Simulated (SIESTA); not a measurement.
HfRh:

```
Hf Rh
1.0
     3.22700    0.00000    0.00000
     0.00000    3.22700    0.00000
     0.00000    0.00000    3.22700
Hf Rh
1 1
Cartesian
  0.0000 0.0000 0.0000
  1.6135 1.6135 1.6135
```

Base run:

| Property | Result |
| --- | --- |
| Program | SIESTA 5.4.2 |
| Functional | PBEsol |
| Potentials or basis | PseudoDojo 0.4 standard (PBEsol files) |
| Basis | DZP (energy shift 0.003 Ry; two zetas on semicore shells) |
| Grid cutoff | 800 Ry |
| Energy shift | 0.003 Ry |
| k mesh | 8 × 8 × 8 |
| Occupations | fermi-dirac, width 0.05 eV |
| Spin | no spin polarisation |

Its results: band gap on the k mesh none (metal or under the smearing width); pressure 1.6 GPa.

**Question.** The run is repeated on the same cell with these changes: functional from PBEsol to LDA; potentials or basis from PseudoDojo 0.4 standard (PBEsol files) to PseudoDojo 0.4 standard (LDA files). What comes out?

**Answer.** Band gap on the k mesh none (metal or under the smearing width); pressure -4.8 GPa.

Caveats: short orbitals over semicore shells can move pressures by several GPa; spin-orbit coupling is left out, which moves the levels of the heavy elements; the basis of atomic orbitals isn't converged, which shifts pressures, moduli and gaps.

Wall time of the runs with 2 atoms in the input: LDA band structure, 75 s; PBEsol band structure, 78 s. They ran on one thread of Arm Neoverse V2. This isn't a like-for-like benchmark. The hosts were shared with other jobs, which can slow a run.
